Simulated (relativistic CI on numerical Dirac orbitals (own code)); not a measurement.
# Ions with 97 electrons, Bk to No⁵⁺: levels along an isoelectronic sequence

Aim: follow the lowest levels of 97-electron ions as the nuclear charge grows, with one list of configurations.

The numbers are computed with relativistic CI on numerical Dirac orbitals (own code) version 2 (Dirac-Coulomb-Breit CI, KLI orbitals optimised for each configuration, model QED (radiative potential, 1s self-energy scaled to tabulated hydrogen-like ionisation energies)), except any that are marked as measured or tabulated.

## Step 1: The system

- electrons: 97
- ions: Bk, Cf⁺, Es²⁺, Fm³⁺, Md⁴⁺, No⁵⁺
- configurations: [Rn] 5f11; [Rn] 5f9 7s2; [Rn] 5f10 7s; [Xe] 4f14 5d10 5f13 6s2 6p4; [Xe] 4f14 5d10 5f12 6s2 6p5; [Xe] 4f14 5d10 5f13 6p6; [Xe] 4f14 5d10 5f13 6s 6p5

## Step 2: Bk (Z = 97)

Settings, as recorded:

```ini
atom Bk  Z=97  charge=0  electrons=97
nucleus A=247  rms_radius_fm=5.8153
hamiltonian dirac-coulomb  breit=on  qed=on  c_scale=1
orbitals kli  potential=per-configuration
slater_scale 1
correlation none
mixing on
configurations
  [Rn] 5f11
  [Rn] 5f9 7s2
  [Rn] 5f10 7s
  [Xe] 4f14 5d10 5f13 6s2 6p4
  [Xe] 4f14 5d10 5f12 6s2 6p5
  [Xe] 4f14 5d10 5f13 6p6
  [Xe] 4f14 5d10 5f13 6s 6p5
end
```

The program writes no log. Results of the run, from its result record (rounded, main fields):

```text
{
  "status": "converged",
  "levels [i, E_cm, J2, conf, term, w_term, jj, w_jj, g, tau_s]": [
    [0, 0, 15, "5f9 6s2 6p6 7s2", "6H*", 0.7749, "5f7/2^3", 0.5299, 1.298, "-"],
    [1, 6277.3438, 13, "5f9 6s2 6p6 7s2", "6H*", 0.8732, "5f5/2^5 5f7/2^4", 0.675, 1.26, 0.08705],
    [2, 7329.4663, 11, "5f9 6s2 6p6 7s2", "6F*", 0.402, "5f7/2^3", 0.4486, 1.308, 28.63],
    [3, 7905.1166, 9, "5f9 6s2 6p6 7s2", "6F*", 0.3755, "5f7/2^3", 0.6119, 1.312, "-"],
    [4, 10194.699, 11, "5f9 6s2 6p6 7s2", "6H*", 0.4437, "5f5/2^5 5f7/2^4", 0.5525, 1.31, 0.3235],
    [5, 11382.731, 9, "5f9 6s2 6p6 7s2", "6H*", 0.5933, "5f5/2^5 5f7/2^4", 0.5861, 1.148, 0.2205],
    [6, 12638.199, 7, "5f9 6s2 6p6 7s2", "6F*", 0.3801, "5f5/2^5 5f7/2^4", 0.6901, 1.136, 0.1649],
    [7, 13246.741, 7, "5f9 6s2 6p6 7s2", "6H*", 0.4026, "5f5/2^4 5f7/2^5", 0.4757, 1.089, 1.16],
    [8, 13808.548, 3, "5f9 6s2 6p6 7s2", "6F*", 0.4251, "5f7/2^3", 0.5777, 1.139, "-"],
    [9, 14345.117, 5, "5f9 6s2 6p6 7s2", "6H*", 0.6189, "5f5/2^4 5f7/2^5", 0.3851, 0.4828, 2.966],
    [10, 15222.665, 5, "5f9 6s2 6p6 7s2", "6F*", 0.6884, "5f5/2^5 5f7/2^4", 0.5337, 1.216, 0.9747],
    [11, 15818.008, 15, "5f9 6s2 6p6 7s2", "2K*", 0.2518, "5f7/2^3", 0.4346, 1.09, 0.03203],
    [12, 16205.101, 1, "5f9 6s2 6p6 7s2", "6F*", 0.6458, "5f5/2^5 5f7/2^4", 0.659, -0.3657, 0.6997],
    [13, 20233.123, 17, "5f9 6s2 6p6 7s2", "4K*", 0.4597, "5f5/2^5 5f7/2^4", 0.9749, 1.103, 0.2618],
    [14, 20255.167, 9, "5f9 6s2 6p6 7s2", "6F*", 0.3377, "5f5/2^4 5f7/2^5", 0.5728, 1.265, 0.02313],
    [15, 20750.269, 21, "5f9 6s2 6p6 7s2", "4M*", 0.8078, "5f5/2^5 5f7/2^4", 0.8188, 1.123, "-"],
    [16, 21150.816, 11, "5f9 6s2 6p6 7s2", "4G*", 0.5863, "5f5/2^4 5f7/2^5", 0.499, 1.234, "-"],
    [17, 21539.309, 19, "5f9 6s2 6p6 7s2", "4L*", 0.4971, "5f5/2^5 5f7/2^4", 0.8569, 1.106, "-"],
    [18, 22438.232, 13, "5f9 6s2 6p6 7s2", "4I*", 0.4028, "5f5/2^5 5f7/2^4", 0.6848, 1.055, "-"],
    [19, 22841.087, 3, "5f9 6s2 6p6 7s2", "6F*", 0.3841, "5f5/2^4 5f7/2^5", 0.3621, 1.361, "-"],
    "... 20 more rows left out ..."
  ],
  "lines, the strongest and those to the lowest levels [upper, lower, type, S_au, A_per_s, branching]": [
    [1, 0, "M1", 24.1, 11.49, 1],
    [2, 0, "E2", 6.017, 0.001188, 0.034],
    [2, 1, "M1", 12.89, 0.03374, 0.966],
    [3, 2, "M1", 0.1108, 5.703e-05, "-"],
    [4, 1, "M1", 18.67, 2.523, 0.8161],
    [4, 2, "M1", 5.408, 0.2859, 0.09249],
    [5, 2, "M1", 23.35, 4.193, 0.9248],
    [11, 0, "M1", 4.471, 29.83, 0.9554],
    [11, 1, "M1", 0.9514, 1.393, 0.04461],
    [13, 0, "M1", 0.2219, 2.755, 0.721]
  ],
  "n_levels_all": 572,
  "total_energy [Ha]": -32105.484249,
  "configurations [conf, odd, states, E_av_cm, breit_Ha, qed_Ha, corr_Ha]": [
    ["5f11 6s2 6p6", 1, 364, 148406, 45.69, 32.52, "-"],
    ["5f9 6s2 6p6 7s2", 1, 2002, 51535.2, 45.69, 32.53, "-"],
    ["5f10 6s2 6p6 7s", 0, 2002, 88508.2, 45.69, 32.52, "-"],
    ["5f13 6s2 6p4", 1, 210, 559369, 45.67, 32.52, "-"],
    ["5f12 6s2 6p5", 1, 546, 352735, 45.68, 32.52, "-"],
    ["5f13 6p6", 1, 14, 1.06052e+06, 45.67, 32.51, "-"],
    ["5f13 6s 6p5", 0, 168, 798561, 45.67, 32.52, "-"]
  ],
  "radial 5f11 6s2 6p6 [Ha, bohr]": {"<r^-3>(5f)": 7.3524, "<r^1>(5f)": 1.6487, "<r^2>(5f)": 5.4333, "<r^4>(5f)": 484.96, "<r^6>(5f)": 134690.0, "F2(5f,5f)": 0.29391, "F4(5f,5f)": 0.1873, "F6(5f,5f)": 0.1361, "zeta(5f)": 0.013609}
}
```

It took 1.6 s on 1 thread, shared host.

## Step 3: Cf⁺ (Z = 98)

Changes to the settings of step 2:

```diff
@@ -1,3 +1,3 @@
-atom Bk  Z=97  charge=0  electrons=97
-nucleus A=247  rms_radius_fm=5.8153
+atom Cf  Z=98  charge=1  electrons=97
+nucleus A=251  rms_radius_fm=5.8435
 hamiltonian dirac-coulomb  breit=on  qed=on  c_scale=1
```

Results of the run:

```text
{
  "status": "converged",
  "levels [i, E_cm, J2, conf, term, w_term, jj, w_jj, g, tau_s]": [
    [0, 0, 17, "5f10 6s2 6p6 7s", "6I", 0.8186, "5f7/2^4 7s", 0.7461, 1.271, "-"],
    [1, 1858.9946, 15, "5f9 6s2 6p6 7s2", "6H*", 0.7558, "5f7/2^3", 0.5527, 1.295, "-"],
    [2, 2034.8166, 15, "5f10 6s2 6p6 7s", "4I", 0.5919, "5f7/2^4 7s", 0.7547, 1.18, 8.434],
    [3, 9235.348, 15, "5f10 6s2 6p6 7s", "6I", 0.6958, "5f5/2^5 5f7/2^5 7s", 0.8368, 1.217, 0.03506],
    [4, 9458.1111, 13, "5f9 6s2 6p6 7s2", "6H*", 0.8629, "5f5/2^5 5f7/2^4", 0.6891, 1.258, 0.04957],
    [5, 10153.956, 13, "5f10 6s2 6p6 7s", "6I", 0.5531, "5f5/2^5 5f7/2^5 7s", 0.8042, 1.125, 0.04095],
    [6, 10253.958, 11, "5f9 6s2 6p6 7s2", "6F*", 0.4203, "5f7/2^3", 0.4774, 1.313, 70.85],
    [7, 10693.95, 9, "5f9 6s2 6p6 7s2", "4F*", 0.3746, "5f7/2^3", 0.6401, 1.308, "-"],
    [8, 12596.703, 11, "5f10 6s2 6p6 7s", "4G", 0.311, "5f7/2^4 7s", 0.7165, 1.241, 4.208],
    [9, 13642.184, 13, "5f10 6s2 6p6 7s", "4I", 0.4785, "5f5/2^5 5f7/2^5 7s", 0.3983, 1.151, 0.1772],
    [10, 13768.152, 9, "5f10 6s2 6p6 7s", "2G", 0.2098, "5f7/2^4 7s", 0.745, 1.067, 21.75],
    [11, 13891.979, 11, "5f9 6s2 6p6 7s2", "6H*", 0.4536, "5f5/2^5 5f7/2^4", 0.5683, 1.302, 0.1984],
    [12, 13938.114, 11, "5f10 6s2 6p6 7s", "6I", 0.3536, "5f7/2^4 7s", 0.3496, 1.084, 0.3202],
    [13, 15366.449, 9, "5f9 6s2 6p6 7s2", "6H*", 0.5681, "5f5/2^5 5f7/2^4", 0.6063, 1.15, 0.1157],
    "... 26 more rows left out ..."
  ],
  "n_levels_all": 572,
  "total_energy [Ha]": -32977.998329,
  "configurations [conf, odd, states, E_av_cm, breit_Ha, qed_Ha, corr_Ha]": [
    ["5f11 6s2 6p6", 1, 364, 75325.6, 47.47, 33.86, "-"],
    ["5f9 6s2 6p6 7s2", 1, 2002, 60222.4, 47.48, 33.87, "-"],
    ["5f10 6s2 6p6 7s", 0, 2002, 48447.5, 47.48, 33.86, "-"],
    ["5f13 6s2 6p4", 1, 210, 488998, 47.46, 33.86, "-"],
    ["5f12 6s2 6p5", 1, 546, 280372, 47.47, 33.86, "-"],
    ["5f13 6p6", 1, 14, 1.01381e+06, 47.46, 33.85, "-"],
    ["5f13 6s 6p5", 0, 168, 739345, 47.46, 33.85, "-"]
  ]
}
```

Run time: 1 s. Hardware: 1 thread, shared host.

## Step 4: Es²⁺ (Z = 99)

Changes to the settings of step 3:

```diff
@@ -1,3 +1,3 @@
-atom Cf  Z=98  charge=1  electrons=97
-nucleus A=251  rms_radius_fm=5.8435
+atom Es  Z=99  charge=2  electrons=97
+nucleus A=252  rms_radius_fm=5.8505
 hamiltonian dirac-coulomb  breit=on  qed=on  c_scale=1
```

Results of the run:

```text
{
  "status": "converged",
  "levels [i, E_cm, J2, conf, term, w_term, jj, w_jj, g, tau_s]": [
    [0, 0, 15, "5f11 6s2 6p6", "4I*", 0.921, "5f7/2^5", 0.8508, 1.189, "-"],
    [1, 7158.0274, 17, "5f10 6s2 6p6 7s", "6I", 0.805, "5f7/2^4 7s", 0.7614, 1.269, "-"],
    [2, 9440.5233, 15, "5f10 6s2 6p6 7s", "4I", 0.586, "5f7/2^4 7s", 0.772, 1.178, 6.113],
    [3, 9995.7722, 9, "5f11 6s2 6p6", "2G*", 0.3922, "5f7/2^5", 0.9423, 1.124, "-"],
    [4, 10664.36, 13, "5f11 6s2 6p6", "4I*", 0.9752, "5f5/2^5 5f7/2^6", 0.9462, 1.103, 0.02356],
    [5, 11048.062, 11, "5f11 6s2 6p6", "2H*", 0.5222, "5f7/2^5", 0.6796, 1.074, "-"],
    [6, 14400.84, 3, "5f11 6s2 6p6", "2P*", 0.3439, "5f7/2^5", 0.9011, 1.349, "-"],
    [7, 18130.575, 15, "5f10 6s2 6p6 7s", "6I", 0.6984, "5f5/2^5 5f7/2^5 7s", 0.8454, 1.216, 0.02088],
    [8, 18446.59, 9, "5f11 6s2 6p6", "4I*", 0.4025, "5f5/2^5 5f7/2^6", 0.8521, 0.9765, 0.04924],
    [9, 19156.523, 13, "5f10 6s2 6p6 7s", "6I", 0.5484, "5f5/2^5 5f7/2^5 7s", 0.8095, 1.125, 0.02447],
    [10, 21093.8, 11, "5f11 6s2 6p6", "4I*", 0.5122, "5f5/2^5 5f7/2^6", 0.3991, 1.103, 0.02301],
    [11, 21110.79, 11, "5f10 6s2 6p6 7s", "4G", 0.3606, "5f7/2^4 7s", 0.7866, 1.269, 16.8],
    [12, 22040.71, 5, "5f11 6s2 6p6", "4F*", 0.5169, "5f7/2^5", 0.5011, 1.103, 0.5723],
    [13, 22426.669, 7, "5f11 6s2 6p6", "4F*", 0.8275, "5f5/2^5 5f7/2^6", 0.9149, 1.182, 0.03067],
    "... 26 more rows left out ..."
  ],
  "n_levels_all": 572,
  "total_energy [Ha]": -33867.687761,
  "configurations [conf, odd, states, E_av_cm, breit_Ha, qed_Ha, corr_Ha]": [
    ["5f11 6s2 6p6", 1, 364, 36774.6, 49.32, 35.25, "-"],
    ["5f9 6s2 6p6 7s2", 1, 2002, 131553, 49.33, 35.25, "-"],
    ["5f10 6s2 6p6 7s", 0, 2002, 61638.9, 49.32, 35.25, "-"],
    ["5f13 6s2 6p4", 1, 210, 437663, 49.3, 35.24, "-"],
    ["5f12 6s2 6p5", 1, 546, 234352, 49.31, 35.25, "-"],
    ["5f13 6p6", 1, 14, 998041, 49.3, 35.23, "-"],
    ["5f13 6s 6p5", 0, 168, 705132, 49.3, 35.24, "-"]
  ]
}
```

Wall time 0.96 s (1 thread, shared host).

## Step 5: Fm³⁺ (Z = 100)

Changes to the settings of step 4:

```diff
@@ -1,3 +1,3 @@
-atom Es  Z=99  charge=2  electrons=97
-nucleus A=252  rms_radius_fm=5.8505
+atom Fm  Z=100  charge=3  electrons=97
+nucleus A=257  rms_radius_fm=5.8852
 hamiltonian dirac-coulomb  breit=on  qed=on  c_scale=1
```

Results of the run:

```text
{
  "status": "converged",
  "levels [i, E_cm, J2, conf, term, w_term, jj, w_jj, g, tau_s]": [
    [0, 0, 15, "5f11 6s2 6p6", "4I*", 0.9143, "5f7/2^5", 0.8595, 1.188, "-"],
    [1, 10816.563, 9, "5f11 6s2 6p6", "2G*", 0.3999, "5f7/2^5", 0.9499, 1.13, "-"],
    [2, 12250.252, 11, "5f11 6s2 6p6", "2H*", 0.5352, "5f7/2^5", 0.7184, 1.082, 89.65],
    [3, 12546.093, 13, "5f11 6s2 6p6", "4I*", 0.9732, "5f5/2^5 5f7/2^6", 0.9492, 1.103, 0.01454],
    [4, 15645.682, 3, "5f11 6s2 6p6", "2P*", 0.3493, "5f7/2^5", 0.9109, 1.33, "-"],
    [5, 21102.158, 9, "5f11 6s2 6p6", "4I*", 0.3837, "5f5/2^5 5f7/2^6", 0.8732, 0.9795, 0.02924],
    [6, 23978.415, 11, "5f11 6s2 6p6", "4I*", 0.5117, "5f5/2^5 5f7/2^6", 0.4674, 1.107, 0.01637],
    [7, 24373.305, 5, "5f11 6s2 6p6", "4F*", 0.4813, "5f7/2^5", 0.5434, 1.108, 0.403],
    [8, 25258.237, 7, "5f11 6s2 6p6", "4F*", 0.8268, "5f5/2^5 5f7/2^6", 0.9088, 1.183, 0.01942],
    [9, 26089.628, 3, "5f11 6s2 6p6", "4S*", 0.4409, "5f5/2^5 5f7/2^6", 0.9259, 1.218, 0.03213],
    [10, 29765.735, 15, "5f11 6s2 6p6", "2K*", 0.8022, "5f5/2^5 5f7/2^6", 0.7802, 1.062, 0.01357],
    [11, 30016.746, 7, "5f11 6s2 6p6", "2G*", 0.3698, "5f7/2^5", 0.5432, 1.014, 0.1018],
    [12, 30675.46, 9, "5f11 6s2 6p6", "4G*", 0.486, "5f5/2^5 5f7/2^6", 0.8156, 1.157, 0.01549],
    [13, 33265.35, 11, "5f11 6s2 6p6", "2H*", 0.4902, "5f5/2^4 5f7/2^7", 0.6196, 1.119, 0.008431],
    "... 26 more rows left out ..."
  ],
  "n_levels_all": 572,
  "total_energy [Ha]": -34774.409127,
  "configurations [conf, odd, states, E_av_cm, breit_Ha, qed_Ha, corr_Ha]": [
    ["5f11 6s2 6p6", 1, 364, 41110.4, 51.23, 36.67, "-"],
    ["5f9 6s2 6p6 7s2", 1, 2002, 261989, 51.24, 36.68, "-"],
    ["5f10 6s2 6p6 7s", 0, 2002, 126831, 51.23, 36.67, "-"],
    ["5f13 6s2 6p4", 1, 210, 417091, 51.21, 36.67, "-"],
    ["5f12 6s2 6p5", 1, 546, 225225, 51.22, 36.67, "-"],
    ["5f13 6p6", 1, 14, 1.01972e+06, 51.21, 36.65, "-"],
    ["5f13 6s 6p5", 0, 168, 705124, 51.21, 36.66, "-"]
  ]
}
```

Wall time 0.94 s (1 thread, shared host).

## Step 6: Md⁴⁺ (Z = 101)

Changes to the settings of step 5:

```diff
@@ -1,3 +1,3 @@
-atom Fm  Z=100  charge=3  electrons=97
-nucleus A=257  rms_radius_fm=5.8852
+atom Md  Z=101  charge=4  electrons=97
+nucleus A=258  rms_radius_fm=5.8921
 hamiltonian dirac-coulomb  breit=on  qed=on  c_scale=1
```

Results of the run:

```text
{
  "status": "converged",
  "levels [i, E_cm, J2, conf, term, w_term, jj, w_jj, g, tau_s]": [
    [0, 0, 15, "5f11 6s2 6p6", "4I*", 0.9068, "5f7/2^5", 0.8684, 1.187, "-"],
    [1, 11490.093, 9, "5f11 6s2 6p6", "2G*", 0.4068, "5f7/2^5", 0.9556, 1.135, "-"],
    [2, 13302.864, 11, "5f11 6s2 6p6", "2H*", 0.5438, "5f7/2^5", 0.7545, 1.09, 57.89],
    [3, 14566.867, 13, "5f11 6s2 6p6", "4I*", 0.9709, "5f5/2^5 5f7/2^6", 0.9521, 1.102, 0.009336],
    [4, 16641.257, 3, "5f11 6s2 6p6", "2P*", 0.3542, "5f7/2^5", 0.9186, 1.312, "-"],
    [5, 23811.797, 9, "5f11 6s2 6p6", "4I*", 0.3637, "5f5/2^5 5f7/2^6", 0.8915, 0.9835, 0.01802],
    [6, 26478.708, 5, "5f11 6s2 6p6", "2D*", 0.4643, "5f7/2^5", 0.5891, 1.114, 0.3028],
    [7, 26902.754, 11, "5f11 6s2 6p6", "4I*", 0.5043, "5f5/2^5 5f7/2^6", 0.5363, 1.11, 0.01209],
    [8, 28077.714, 7, "5f11 6s2 6p6", "4F*", 0.826, "5f5/2^5 5f7/2^6", 0.8976, 1.185, 0.01284],
    [9, 28969.822, 3, "5f11 6s2 6p6", "4S*", 0.4503, "5f5/2^5 5f7/2^6", 0.9318, 1.235, 0.01986],
    [10, 32678.611, 7, "5f11 6s2 6p6", "2G*", 0.3559, "5f7/2^5", 0.5722, 1.02, 0.06415],
    [11, 32873.257, 15, "5f11 6s2 6p6", "2K*", 0.7876, "5f5/2^5 5f7/2^6", 0.7946, 1.062, 0.009363],
    [12, 34028.929, 9, "5f11 6s2 6p6", "4G*", 0.5354, "5f5/2^5 5f7/2^6", 0.8493, 1.161, 0.01045],
    [13, 37441.657, 11, "5f11 6s2 6p6", "2H*", 0.4946, "5f5/2^4 5f7/2^7", 0.6691, 1.105, 0.005327],
    "... 26 more rows left out ..."
  ],
  "n_levels_all": 572,
  "total_energy [Ha]": -35698.750094,
  "configurations [conf, odd, states, E_av_cm, breit_Ha, qed_Ha, corr_Ha]": [
    ["5f11 6s2 6p6", 1, 364, 45414.5, 53.2, 38.14, "-"],
    ["5f9 6s2 6p6 7s2", 1, 2002, 405162, 53.21, 38.15, "-"],
    ["5f10 6s2 6p6 7s", 0, 2002, 198819, 53.2, 38.15, "-"],
    ["5f13 6s2 6p4", 1, 210, 386754, 53.18, 38.14, "-"],
    ["5f12 6s2 6p5", 1, 546, 211308, 53.19, 38.14, "-"],
    ["5f13 6p6", 1, 14, 1.03631e+06, 53.18, 38.12, "-"],
    ["5f13 6s 6p5", 0, 168, 697741, 53.18, 38.13, "-"]
  ]
}
```

It took 0.9 s on 1 thread, shared host.

## Step 7: No⁵⁺ (Z = 102)

Changes to the settings of step 6:

```diff
@@ -1,3 +1,3 @@
-atom Md  Z=101  charge=4  electrons=97
-nucleus A=258  rms_radius_fm=5.8921
+atom No  Z=102  charge=5  electrons=97
+nucleus A=259  rms_radius_fm=5.8989
 hamiltonian dirac-coulomb  breit=on  qed=on  c_scale=1
```

Results of the run:

```text
{
  "status": "converged",
  "levels [i, E_cm, J2, conf, term, w_term, jj, w_jj, g, tau_s]": [
    [0, 0, 15, "5f11 6s2 6p6", "4I*", 0.8987, "5f7/2^5", 0.877, 1.185, "-"],
    [1, 12044.901, 9, "5f11 6s2 6p6", "2G*", 0.4129, "5f7/2^5", 0.9592, 1.139, "-"],
    [2, 14194.847, 11, "5f11 6s2 6p6", "2H*", 0.548, "5f7/2^5", 0.7855, 1.098, 43.64],
    [3, 16737.497, 13, "5f11 6s2 6p6", "4I*", 0.9683, "5f5/2^5 5f7/2^6", 0.9549, 1.102, 0.006185],
    [4, 17381.628, 3, "5f11 6s2 6p6", "2P*", 0.3578, "5f7/2^5", 0.9223, 1.297, "-"],
    [5, 26594.387, 9, "5f11 6s2 6p6", "4I*", 0.3441, "5f5/2^5 5f7/2^6", 0.9065, 0.9879, 0.01147],
    [6, 28352.239, 5, "5f11 6s2 6p6", "2D*", 0.4861, "5f7/2^5", 0.6343, 1.121, 0.2407],
    [7, 29890.952, 11, "5f11 6s2 6p6", "4I*", 0.4915, "5f5/2^5 5f7/2^6", 0.6011, 1.113, 0.009136],
    [8, 30911.6, 7, "5f11 6s2 6p6", "4F*", 0.8248, "5f5/2^5 5f7/2^6", 0.8763, 1.188, 0.008874],
    [9, 31828.392, 3, "5f11 6s2 6p6", "4S*", 0.4575, "5f5/2^5 5f7/2^6", 0.935, 1.252, 0.01258],
    [10, 35102.267, 7, "5f11 6s2 6p6", "2G*", 0.3487, "5f7/2^5", 0.5918, 1.024, 0.03879],
    [11, 35995.905, 15, "5f11 6s2 6p6", "2K*", 0.7724, "5f5/2^5 5f7/2^6", 0.8083, 1.062, 0.006646],
    [12, 37366.12, 9, "5f11 6s2 6p6", "4G*", 0.5729, "5f5/2^5 5f7/2^6", 0.8741, 1.164, 0.007175],
    [13, 41542.232, 1, "5f11 6s2 6p6", "2P*", 0.861, "5f5/2^5 5f7/2^6", 0.94, 0.5833, 0.009664],
    "... 26 more rows left out ..."
  ],
  "n_levels_all": 572,
  "total_energy [Ha]": -36640.800343,
  "configurations [conf, odd, states, E_av_cm, breit_Ha, qed_Ha, corr_Ha]": [
    ["5f11 6s2 6p6", 1, 364, 49768.5, 55.23, 39.66, "-"],
    ["5f9 6s2 6p6 7s2", 1, 2002, 559402, 55.25, 39.66, "-"],
    ["5f10 6s2 6p6 7s", 0, 2002, 276617, 55.24, 39.66, "-"],
    ["5f13 6s2 6p4", 1, 210, 348231, 55.21, 39.65, "-"],
    ["5f12 6s2 6p5", 1, 546, 193418, 55.22, 39.65, "-"],
    ["5f13 6p6", 1, 14, 1.04842e+06, 55.21, 39.64, "-"],
    ["5f13 6s 6p5", 0, 168, 684053, 55.21, 39.64, "-"]
  ]
}
```

Wall time 0.89 s (1 thread, shared host).

## Step 8: The sequence in one table

| ion | lowest level | LS (%) | jj (%) | excitation 1 (cm⁻¹) | excitation 2 (cm⁻¹) | excitation 3 (cm⁻¹) |
| --- | --- | --- | --- | --- | --- | --- |
| Bk | 5f9 6s2 6p6 7s2 6H°15/2 | 77 | 53 | 6277.3 | 7329.5 | 7905.1 |
| Cf⁺ | 5f10 6s2 6p6 7s 6I17/2 | 82 | 75 | 1859.0 | 2034.8 | 9235.3 |
| Es²⁺ | 5f11 6s2 6p6 4I°15/2 | 92 | 85 | 7158.0 | 9440.5 | 9995.8 |
| Fm³⁺ | 5f11 6s2 6p6 4I°15/2 | 91 | 86 | 10816.6 | 12250.3 | 12546.1 |
| Md⁴⁺ | 5f11 6s2 6p6 4I°15/2 | 91 | 87 | 11490.1 | 13302.9 | 14566.9 |
| No⁵⁺ | 5f11 6s2 6p6 4I°15/2 | 90 | 88 | 12044.9 | 14194.8 | 16737.5 |

## Step 9: Outcome

```
                        quantity                    value
         lowest level, first ion  5f9 6s2 6p6 7s2 6H°15/2
          lowest level, last ion     5f11 6s2 6p6 4I°15/2
     changes of the lowest level          at Cf⁺, at Es²⁺
mean jj purity of the low levels               57 to 83 %
```

The lowest level changes from 5f9 6s2 6p6 7s2 6H°15/2 to 5f10 6s2 6p6 7s 6I17/2 at Cf⁺, and again later. Only the listed configurations are in the model, so lower levels can be missing. The near-neutral members are the least reliable.
